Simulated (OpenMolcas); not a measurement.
**Ir⁶⁺ among point charges: CASSCF and CASPT2 levels and susceptibility**

How does a field of 6 point charges split the states of Ir⁶⁺, and what χT follows?

The numbers are computed with OpenMolcas 26.06 (state-averaged CASSCF and CASPT2, spin-orbit coupling by RASSI with atomic mean-field integrals), except any that are marked as measured or tabulated.

## Step 1: The system

```
Species                           : Ir⁶⁺ (iridium, Z = 77, 71 electrons)
Basis                             : ANO-RCC-VDZP [7s6p4d2f], 59 functions
Scalar Hamiltonian                : DKH2, point nucleus
Inactive shells                   : 1s 2s 2p 3s 3p 3d 4s 4p 4d 4f 5s 5p
Active space                      : 3 electrons in 5 orbitals (5d)
Some configurations of this space : 5d3
Orbitals                          : optimised for each spin and parity, averaged over all roots
```

The outer shells:

5d3
```
5d [↑ ][↑ ][↑ ][  ][  ]
```

The ion sits among 6 point charges of -1.7 e arranged as a trigonal antiprism (D3d), 1.83 Å from the ion, with a polar angle of 61.3° against the regular 54.74°.

Each step is its own input file, run in one work folder so that later steps find the files of earlier ones. Labels, J, g values, rates, χT and fits are worked out afterwards by a script from the matrices that RASSI stores. The input lists half of the charges; inversion (Group=XYZ) makes the rest.

## Step 2: Basis and integrals

The input, a.inp:

```
&GATEWAY
Coord
1

Ir 0.0 0.0 0.0
Basis=ANO-RCC-VDZP
Group=XYZ
NoMove
AngMom=0.0 0.0 0.0
AMFI
XField
3 Angstrom 0
0.000000 1.605237 0.878700 -1.700000
1.390176 -0.802619 0.878700 -1.700000
1.390176 0.802619 -0.878700 -1.700000
&SEWARD
```

Log:

```text
Basis set label: IR.ANO-RCC...7S6P4D2F.

      Electronic valence basis set:
      ------------------
      Associated Effective Charge  77.000000 au
      Associated Actual Charge     77.000000 au
      Nuclear Model: Point charge

      Shell  nPrim  nBasis  Cartesian Spherical Contaminant
         s      24       7        X
         p      21       6        X
         d      15       4                 X
         f      11       2                 X
                  Relativistic Douglas-Kroll-Hess integrals:
                    - DKH order of Hamiltonian: 2
                    - DKH order of Properties : 0
                  Atomic mean-field integrals
```

## Step 3: Reference wave functions, quartets of even parity, 10 roots

The input, a.inp:

```
&RASSCF
FileOrb=start.orb
Symmetry=1
Spin=4
nActEl=3 0 0
Inactive=15 19
Ras2=5 0
CIRoot=10 10 1
SDav=10
CIMx=300
Iter=120 100
PrWF=0.3
OrbListing=Nothing
MaxOrb=0
>>> COPY $Project.JobIph JOB001
```

start.orb holds the contracted functions of the basis, ordered by shell, or the orbitals of the step before.

Log, shortened:

```text
[...]
      Number of active orbitals                  5
[...]
      Spin quantum number                      1.5
[...]
      Active orbitals                            5   0
[...]
      Number of CSFs                            10
      Number of root(s) required                10
[...]
      Convergence after  7 iterations
[...]
      Natural orbitals and occupation numbers for root  1
      sym 1:   1.000000   0.998453   0.001547   0.998453   0.001547
      Natural orbitals and occupation numbers for root  2
      sym 1:   0.500002   0.499998   1.000000   0.500002   0.499998
      Natural orbitals and occupation numbers for root  3
      sym 1:   0.345573   1.000000   0.345573   0.654427   0.654427
::    RASSCF root number  1 Total energy: -17820.26033715
::    RASSCF root number  2 Total energy: -17820.22219280
::    RASSCF root number  3 Total energy: -17820.21136303
[...]
::    RASSCF root number  7 Total energy: -17820.17821644
::    RASSCF root number  8 Total energy: -17820.16148696
::    RASSCF root number  9 Total energy: -17820.10807854
::    RASSCF root number 10 Total energy: -17820.10807844
```

## Step 4: CASSCF: doublets of even parity, 40 roots

The input, a.inp:

```
&RASSCF
FileOrb=start.orb
Symmetry=1
Spin=2
nActEl=3 0 0
Inactive=15 19
Ras2=5 0
CIRoot=40 40 1
SDav=40
CIMx=300
Iter=120 100
PrWF=0.3
OrbListing=Nothing
MaxOrb=0
>>> COPY $Project.JobIph JOB002
```

Log, shortened:

```text
[...]
      Number of active orbitals                  5
[...]
      Spin quantum number                      0.5
[...]
      Active orbitals                            5   0
[...]
      Number of CSFs                            40
      Number of root(s) required                40
[...]
      Convergence after  7 iterations
[...]
      Natural orbitals and occupation numbers for root  1
      sym 1:   1.484153   0.053423   0.493239   0.953715   0.015470
      Natural orbitals and occupation numbers for root  2
      sym 1:   1.488714   0.941060   0.026974   0.504549   0.038702
      Natural orbitals and occupation numbers for root  3
      sym 1:   0.975491   0.994912   0.017342   0.994912   0.017342
::    RASSCF root number  1 Total energy: -17820.18062247
::    RASSCF root number  2 Total energy: -17820.18062247
::    RASSCF root number  3 Total energy: -17820.17926084
[...]
::    RASSCF root number 27 Total energy: -17820.05338272
::    RASSCF root number 28 Total energy: -17820.05338272
::    RASSCF root number 29 Total energy: -17820.04764733
::    RASSCF root number 30 Total energy: -17820.02958882
```

## Step 5: RASSI: spin-orbit coupling between the states

The input, a.inp:

```
&RASSI
NrOfJobIphs=2 10 40
1 2 3 4 5 6 7 8 9 10
1 2 3 4 5 6 7 8 9 10 11 12 13 14 15 16 17 18 19 20 21 22 23 24 25 26 27
28 29 30 31 32 33 34 35 36 37 38 39 40
IphNames
JOB001
JOB002
EJob
SpinOrbit
DIPRint=1.0
SOCoupling=1000.0
Subsets=2
Property=9
'ANGMOM' 1 'ANGMOM' 2 'ANGMOM' 3 'MLTPL  1' 1 'MLTPL  1' 2 'MLTPL  1' 3
'AMFI' 1 'AMFI' 2 'AMFI' 3
SOProperty=3
'ANGMOM' 1 'ANGMOM' 2 'ANGMOM' 3
```

Log:

```text
SPIN-FREE ENERGIES:
  (Shifted by EMIN (a.u.) =     -17820.2603371539)

 SF State       Relative EMIN(au)   Rel lowest level(eV)    D:o, cm**(-1)      L_eff

     1             0.0000000000        0.0000000000              0.0000         2.9
     2             0.0381443516        1.0379606831           8371.7175         3.0
     3             0.0489741215        1.3326537353          10748.5773         2.9
     4             0.0489741418        1.3326542882          10748.5817         2.9
     5             0.0695191980        1.8917137476          15257.7003         2.8
     6             0.0695192112        1.8917141083          15257.7033         2.8
    11             0.0797146863        2.1691471186          17495.3514         4.1
    12             0.0797146863        2.1691471186          17495.3514         4.1
    13             0.0810763143        2.2061989045          17794.1942         4.3
     7             0.0821207144        2.2346184772          18023.4135         2.7
    14             0.0908883839        2.4731989184          19947.6945         3.8
    15             0.0908883960        2.4731992477          19947.6972         3.8
     8             0.0988501911        2.6898507304          21695.1093         1.7
    16             0.1093912181        2.9766866884          24008.5973         3.3
    17             0.1093912612        2.9766878612          24008.6067         3.3
    18             0.1152071606        3.1349465460          25285.0491         3.9
    19             0.1187671229        3.2318180547          26066.3705         4.0
    20             0.1187671340        3.2318183573          26066.3730         4.0
    21             0.1197502796        3.2585711101          26282.1485         4.4
    22             0.1290758479        3.5123327522          28328.8741         3.9
    23             0.1361470645        3.7047503597          29880.8268         4.5
    24             0.1361470852        3.7047509212          29880.8313         4.5
    25             0.1401608254        3.8139703560          30761.7455         4.5
    26             0.1480472680        4.0285713921          32492.6196         3.7
    27             0.1480472950        4.0285721259          32492.6255         3.7
    28             0.1515147189        4.1229255368          33253.6371         4.2
     9             0.1522586155        4.1431679956          33416.9035         1.4
    10             0.1522587112        4.1431706000          33416.9245         1.4
    29             0.1578556010        4.2954697290          34645.2998         3.6
    30             0.1578556036        4.2954698017          34645.3004         3.6
    31             0.1646920119        4.4814979486          36145.7186         2.6
    32             0.1726357792        4.6976588665          37889.1740         3.0
    33             0.1726358118        4.6976597538          37889.1811         3.0
    34             0.1777227677        4.8360828760          39005.6389         4.4
    35             0.1777227848        4.8360833418          39005.6427         4.4
    36             0.1807966880        4.9197285104          39680.2865         2.7
    37             0.2069544319        5.6315169814          45421.2476         4.5
    38             0.2069544333        5.6315170187          45421.2479         4.5
    39             0.2126898211        5.7875848735          46680.0201         3.3
    40             0.2307483370        6.2789821226          50643.4062         3.1
Eigenvalues of complex Hamiltonian:
   -----------------------------------
  (Shifted by EMIN (a.u.) =     -17820.2603371539)

 SO State       Relative EMIN(au)   Rel lowest level(eV)    D:o, cm**(-1)     J-value

     1            -0.0441685803        0.0000000000              0.0000         1.4
     2            -0.0441685803        0.0000000000              0.0000         1.4
     3            -0.0320868789        0.3287598432           2651.6270         1.7
     4            -0.0320868789        0.3287598432           2651.6270         1.7
     5             0.0031265743        1.2869667188          10380.0866         1.9
     6             0.0031265743        1.2869667188          10380.0866         1.9
     7             0.0039286862        1.3087932960          10556.1298         2.0
     8             0.0039286862        1.3087932960          10556.1298         2.0
     9             0.0187436937        1.7119301887          13807.6482         2.2
    10             0.0187436937        1.7119301887          13807.6482         2.2
    11             0.0296200256        2.0078902578          16194.7271         2.5
    12             0.0296200256        2.0078902578          16194.7271         2.5
    13             0.0345583603        2.1422691904          17278.5663         2.8
    14             0.0345583603        2.1422691904          17278.5663         2.8
    15             0.0366987411        2.2005119177          17748.3256         2.7
    16             0.0366987411        2.2005119177          17748.3256         2.7
    17             0.0391498222        2.2672092319          18286.2757         3.5
    18             0.0391498222        2.2672092319          18286.2757         3.5
    19             0.0412664941        2.3248068103          18750.8315         3.3
    20             0.0412664941        2.3248068103          18750.8315         3.3
    21             0.0490388103        2.5363023060          20456.6577         3.0
    22             0.0490388103        2.5363023060          20456.6577         3.0
    23             0.0541856266        2.6763543142          21586.2533         3.2
    24             0.0541856266        2.6763543142          21586.2533         3.2
    25             0.0590790386        2.8095108386          22660.2331         2.1
    26             0.0590790386        2.8095108386          22660.2331         2.1
    27             0.0663870958        3.0083732041          24264.1663         2.6
    28             0.0663870958        3.0083732041          24264.1663         2.6
    29             0.0699947329        3.1065420106          25055.9511         2.8
    30             0.0699947329        3.1065420106          25055.9511         2.8
    31             0.0700748009        3.1087207719          25073.5240         2.8
    32             0.0700748009        3.1087207719          25073.5240         2.8
    33             0.0867207265        3.5616794825          28726.8824         3.2
    34             0.0867207265        3.5616794825          28726.8824         3.2
    35             0.0871620836        3.5736894226          28823.7491         2.9
    36             0.0871620836        3.5736894226          28823.7491         2.9
    37             0.0909073082        3.6756021752          29645.7308         3.2
    38             0.0909073082        3.6756021752          29645.7308         3.2
    39             0.1014951239        3.9637113180          31969.4878         3.0
    40             0.1014951239        3.9637113180          31969.4878         3.0
    41             0.1018632616        3.9737288541          32050.2847         2.9
Weights of the five most important spin-orbit-free states for each spin-orbit state.

 SO State  Total energy (au)           Spin-free states, spin, and weights
 -------------------------------------------------------------------------------------------------------
    1        -0.044169       1 1.5  0.4856    2 1.5  0.1998    3 1.5  0.0355    4 1.5  0.0355   16 0.5  0.0339
    2        -0.044169       1 1.5  0.4856    2 1.5  0.1998    3 1.5  0.0355    4 1.5  0.0355   16 0.5  0.0339
    3        -0.032087       1 1.5  0.5622    4 1.5  0.1254    3 1.5  0.1254    5 1.5  0.0247    6 1.5  0.0247
    4        -0.032087       1 1.5  0.5622    4 1.5  0.1254    3 1.5  0.1254    5 1.5  0.0247    6 1.5  0.0247
    5         0.003127       1 1.5  0.2092    2 1.5  0.1711    7 1.5  0.1299    3 1.5  0.0945    4 1.5  0.0945
    6         0.003127       1 1.5  0.2092    2 1.5  0.1711    7 1.5  0.1299    3 1.5  0.0945    4 1.5  0.0945
    7         0.003929       2 1.5  0.1813    1 1.5  0.1514    4 1.5  0.1169    3 1.5  0.1169    6 1.5  0.1048
    8         0.003929       2 1.5  0.1813    1 1.5  0.1514    4 1.5  0.1169    3 1.5  0.1169    6 1.5  0.1048
    9         0.018744       2 1.5  0.2487    3 1.5  0.2088    4 1.5  0.2088    5 1.5  0.1116    6 1.5  0.1116
   10         0.018744       2 1.5  0.2487    3 1.5  0.2088    4 1.5  0.2088    5 1.5  0.1116    6 1.5  0.1116
   11         0.029620       2 1.5  0.2325    3 1.5  0.1354    4 1.5  0.1354    1 1.5  0.1320    5 1.5  0.0855
   12         0.029620       2 1.5  0.2325    3 1.5  0.1354    4 1.5  0.1354    1 1.5  0.1320    5 1.5  0.0855
```

These steps: 11 s of run time, 1 thread, shared host.

States without spin-orbit coupling:

```
state  degeneracy  E (cm-1)  free-ion L (%)
  4A2           1         0          F (94)
  4A1           1      8372         F (100)
   4E           2     10749          F (95)
   4E           2     15258          F (89)
   2E           2     17495          G (54)
  2A2           1     17794          H (46)
  4A2           1     18023          F (81)
   2E           2     19948          G (45)
  4A2           1     21695          P (75)
   2E           2     24009          G (41)
  2A1           1     25285          G (95)
   2E           2     26066          H (48)
  2A1           1     26282          G (53)
  2A1           1     28329          G (38)
   2E           2     29881          H (54)
  2A2           1     30762          H (78)
   2E           2     32493          H (39)
  2A2           1     33254          H (44)
   4E           2     33417          P (85)
   2E           2     34645          H (37)
  2A2           1     36146          P (64)
   2E           2     37889          D (47)
   2E           2     39006          H (58)
  2A1           1     39680          D (75)
```

With spin-orbit coupling:

```json
{"E (cm-1)": "0.0", "Degeneracy": "2", "Label": "E3/2", "2S+1": "4", "g": "0.00 0.00 1.21"}
{"E (cm-1)": "2652", "Degeneracy": "2", "Label": "E1/2", "2S+1": "4", "g": "0.84 0.92 0.92"}
{"E (cm-1)": "10380", "Degeneracy": "2", "Label": "E3/2", "2S+1": "4", "g": "0.00 0.00 3.21"}
{"E (cm-1)": "10556", "Degeneracy": "2", "Label": "E1/2", "2S+1": "4", "g": "0.10 0.10 2.80"}
{"E (cm-1)": "13808", "Degeneracy": "2", "Label": "E1/2", "2S+1": "4", "g": "0.42 0.42 0.94"}
{"E (cm-1)": "16195", "Degeneracy": "2", "Label": "E1/2", "2S+1": "4", "g": "1.36 1.36 4.19"}
{"E (cm-1)": "17279", "Degeneracy": "2", "Label": "E3/2", "2S+1": "4", "g": "0.00 0.00 2.86"}
{"E (cm-1)": "17748", "Degeneracy": "2", "Label": "E1/2", "2S+1": "4", "g": "0.20 0.20 5.52"}
{"E (cm-1)": "18286", "Degeneracy": "2", "Label": "E1/2", "2S+1": "2", "g": "0.97 0.97 1.12"}
{"E (cm-1)": "18751", "Degeneracy": "2", "Label": "E3/2", "2S+1": "2", "g": "0.00 0.00 3.88"}
{"E (cm-1)": "20457", "Degeneracy": "2", "Label": "E1/2", "2S+1": "2", "g": "0.93 1.64 1.64"}
{"E (cm-1)": "21586", "Degeneracy": "2", "Label": "E1/2", "2S+1": "4", "g": "0.70 2.86 2.86"}
{"E (cm-1)": "22660", "Degeneracy": "2", "Label": "E3/2", "2S+1": "4", "g": "0.00 0.00 1.62"}
{"E (cm-1)": "24264", "Degeneracy": "2", "Label": "E1/2", "2S+1": "4", "g": "1.16 2.28 2.28"}
{"E (cm-1)": "25056", "Degeneracy": "2", "Label": "E3/2", "2S+1": "4", "g": "0.00 0.00 5.59"}
{"E (cm-1)": "25074", "Degeneracy": "2", "Label": "E1/2", "2S+1": "4", "g": "3.07 3.07 4.19"}
{"E (cm-1)": "28727", "Degeneracy": "2", "Label": "E3/2", "2S+1": "4", "g": "0.00 0.00 2.02"}
{"E (cm-1)": "28824", "Degeneracy": "2", "Label": "E1/2", "2S+1": "2", "g": "0.77 1.56 1.56"}
{"E (cm-1)": "29646", "Degeneracy": "2", "Label": "E1/2", "2S+1": "4", "g": "0.92 2.98 2.98"}
{"E (cm-1)": "31969", "Degeneracy": "2", "Label": "E3/2", "2S+1": "4", "g": "0.00 0.00 0.56"}
{"E (cm-1)": "32050", "Degeneracy": "2", "Label": "E1/2", "2S+1": "2", "g": "1.21 2.42 2.42"}
{"E (cm-1)": "32368", "Degeneracy": "2", "Label": "E1/2", "2S+1": "2", "g": "0.58 0.58 1.18"}
{"E (cm-1)": "34915", "Degeneracy": "2", "Label": "E1/2", "2S+1": "2", "g": "0.10 0.10 3.56"}
{"E (cm-1)": "35012", "Degeneracy": "2", "Label": "E1/2", "2S+1": "2", "g": "0.82 0.82 1.75"}
```

The table of states holds 24 of 33 computed; the rest, higher up, is left out. Principal g values are given for doublets only; a zero marks a field direction without first-order Zeeman splitting.

Powder χT (cm³ K/mol): 0.05 at 2 K, 0.05 at 5 K, 0.05 at 10 K, 0.05 at 20 K, 0.05 at 50 K, 0.06 at 100 K, 0.07 at 150 K, 0.07 at 200 K, 0.08 at 250 K, 0.09 at 300 K.

Orbitals of the lowest block (energies include the constant potential of the surroundings):

| shell | space | energy (hartree) | mean occupation | ⟨r²⟩ (bohr²) |
| --- | --- | --- | --- | --- |
| 1s | inactive | -2806.3655 | 2.000 | 0.000388 |
| 2s | inactive | -496.8215 | 2.000 | 0.00633 |
| 2p | inactive | -433.6896 | 6.000 | 0.00529 |
| 3s | inactive | -118.7136 | 2.000 | 0.0413 |
| 3p | inactive | -99.8090 | 6.000 | 0.0421 |
| 3d | inactive | -77.9899 | 10.000 | 0.0352 |
| 4s | inactive | -26.6785 | 2.000 | 0.203 |
| 4p | inactive | -20.3316 | 6.000 | 0.229 |
| 4d | inactive | -12.1783 | 10.000 | 0.264 |
| 4f | inactive | -3.1158 | 14.000 | 0.337 |
| 5s | inactive | -4.2215 | 2.000 | 1.08 |
| 5p | inactive | -2.3849 | 6.000 | 1.35 |
| 5d | RAS2 |  | 3.000 | 2.21 |

[end of part 1 of 2]

Of two timed runs behind this, the shorter took 4.1 s of wall time and the longer 11 s, on one thread (processor not recorded).
